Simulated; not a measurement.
# MgScAlO4: properties at the relaxed cell, part 3 of 4

This session takes MgScAlO4 and sets out to see whether it has a gap, which orbitals make up the states near it and how charge is shared and see how the gap depends on the functional.

DFT PBE, scalar-relativistic, plane waves, PAW. Steps at another level of theory say so in their titles or inputs.

## 6. Band edges anywhere in the zone (r2SCAN)

Input file input.yaml:

```yaml
crystal:
  lattice:
    - [1.6335745011, 0.9431446779, 8.3568351483]
    - [-1.6335745011, 0.9431446779, 8.3568351483]
    - [0.0, -1.8862893559, 8.3568351483]
  atoms:
    - { symbol: Mg, position: [0.7827798168, 0.7827798168, 0.7827798168] }
    - { symbol: Sc, position: [0.995419838, 0.995419838, 0.995419838] }
    - { symbol: Al, position: [0.2132894008, 0.2132894008, 0.2132894008] }
    - { symbol: O, position: [0.8792422936, 0.8792422936, 0.8792422936] }
    - { symbol: O, position: [0.1381116177, 0.1381116177, 0.1381116177] }
    - { symbol: O, position: [0.7030607412, 0.7030607412, 0.7030607412] }
    - { symbol: O, position: [0.2877929519, 0.2877929519, 0.2877929519] }
basis:
  ecutwfc: 500
kpoints:
  mp_grid: { grid: [12, 12, 12] }
  band_path: { path: [VBM, CBM], npoints: 2 }
hamiltonian:
  xc: r2scan
scf:
  occupations: { method: gaussian, width: 0.02 }
output:
  forces: false
  stress: false
  eigenvalues: true
checkpoint:
  read: start.run
  write: ck
  compress: false
  write_wavefunctions: false
  write_every: 100000
```

Launch:

```console
> dft run input.yaml --threads 2 --pin off --max-ram 5120MiB --backend cpu --events-out ev --progress --plain --runs-dir out
```

Standard output (excerpt; [...] marks lines left out):

```text
Warning: checkpoint.read: basis.fft_grid_basis: the saved state records [[1, -1, 0], [0, 1, 0], [0, -1, 1]]; without it this run's FFT boxes would lie on [[1, 0, -1], [0, 1, -1], [0, 0, 1]]; this run lays them on the saved basis, on which the saved density and orbitals are stored
Warning: RAYON_NUM_THREADS=2 ignored (pool sized by the plan → 2); use --threads N
[...]
Pseudopotentials: kind: paw
Pseudopotential: Mg, paw, valence charge 10, recommended cutoff 500 eV (meta_gga), Mg.paw
Pseudopotential: Sc, paw, valence charge 11, recommended cutoff 500 eV (meta_gga), Sc.paw
[...]
NSCF: frozen V_eff on 32 k-points
NSCF: frozen V_eff on 26 k-points
NSCF: frozen V_eff on 13 k-points
NSCF: frozen V_eff on 30 k-points
NSCF: frozen V_eff on 29 k-points
NSCF: frozen V_eff on 20 k-points
NSCF: frozen V_eff on 12 k-points
NSCF: frozen V_eff on 11 k-points
NSCF: frozen V_eff on 6 k-points
NSCF: frozen V_eff on 6 k-points
NSCF: frozen V_eff on 14 k-points
NSCF: frozen V_eff on 6 k-points
NSCF: frozen V_eff on 8 k-points
NSCF: frozen V_eff on 7 k-points
NSCF: frozen V_eff on 3 k-points
SCF converged after 2 iterations
Free energy (F): -6894.961476 eV
[...]
E sigma→0 (E₀):  -6894.961476 eV
Fermi energy:    8.994234 eV
[...]
--- Band table (eV; the first three rows and the last of 189) ---
[...]
```

Run time: 70 s. Hardware: 2 threads of Arm Neoverse V1, shared host; peak memory 0.76 GiB.

start.run is the saved state of the run that this one goes on from.

## 7. Levels beside the edges (r2SCAN)

input.yaml: that of step 6 with these lines changed.

```diff
@@ -17,3 +17,2 @@
   mp_grid: { grid: [12, 12, 12] }
-  band_path: { path: [VBM, CBM], npoints: 2 }
 hamiltonian:
@@ -26,2 +25,35 @@
   eigenvalues: true
+  eigenstates:
+    kpoints:
+      - [0.0, 0.28125, -0.28125]
+      - [0.005199829, 0.276050171, -0.28125]
+      - [-0.005199829, 0.286449829, -0.28125]
+      - [0.003002123, 0.284252123, -0.287254246]
+      - [-0.003002123, 0.278247877, -0.275245754]
+      - [0.026600632, 0.307850632, -0.254649368]
+      - [-0.026600632, 0.254649368, -0.307850632]
+      - [0.005799656, 0.279695987, -0.285495643]
+      - [-0.005799656, 0.282804013, -0.277004357]
+      - [0.022486322, 0.296382653, -0.262440512]
+      - [-0.022486322, 0.266117347, -0.300059488]
+      - [0.020932309, 0.302182309, -0.266686155]
+      - [-0.020932309, 0.260317691, -0.295813845]
+      - [0.020093281, 0.295339036, -0.26935867]
+      - [-0.020093281, 0.267160964, -0.29314133]
+      - [0.0, 0.0, 0.0]
+      - [0.005199829, -0.005199829, 0.0]
+      - [-0.005199829, 0.005199829, 0.0]
+      - [0.003002123, 0.003002123, -0.006004246]
+      - [-0.003002123, -0.003002123, 0.006004246]
+      - [0.026600632, 0.026600632, 0.026600632]
+      - [-0.026600632, -0.026600632, -0.026600632]
+      - [0.005799656, -0.001554013, -0.004245643]
+      - [-0.005799656, 0.001554013, 0.004245643]
+      - [0.022486322, 0.015132653, 0.018809488]
+      - [-0.022486322, -0.015132653, -0.018809488]
+      - [0.020932309, 0.020932309, 0.014563845]
+      - [-0.020932309, -0.020932309, -0.014563845]
+      - [0.020093281, 0.014089036, 0.01189133]
+      - [-0.020093281, -0.014089036, -0.01189133]
+    e_range: [-6.412116, 6.412116]
 checkpoint:
```

Launch:

```console
> dft run input.yaml --threads 2 --pin off --max-ram 5120MiB --backend cpu --events-out ev --progress --plain --runs-dir out
```

Standard output (excerpt; [...] marks lines left out):

```text
[...]
NSCF: frozen V_eff on 30 k-points
SCF converged after 2 iterations
Free energy (F): -6894.961476 eV
[...]
E sigma→0 (E₀):  -6894.961476 eV
Fermi energy:    8.994234 eV
[...]
--- Band table (eV; the first three rows and the last of 189) ---
[...]
```

Run time: 42 s. Hardware: 2 threads of Arm Neoverse V1, shared host; peak memory 0.76 GiB.

The search puts the valence top at k = (0.000, 0.281, -0.281) and the conduction bottom at (0.000, 0.000, 0.000), 4.91 eV apart.

Effective masses from the curvature, by central differences over 0.02 1/Å, in electron masses along Cartesian directions (n/a: flat, of the wrong sign, or not an extremum):

```
 carrier  band     x     y     z  [110]  [101]  [011]  [111]
    hole    24  2.35  2.68  1.61   2.25   1.19   1.47   1.19
electron    25  0.40  0.40  0.54   0.40   0.46   0.46   0.44
```

(Continued in part 4 of 4.)
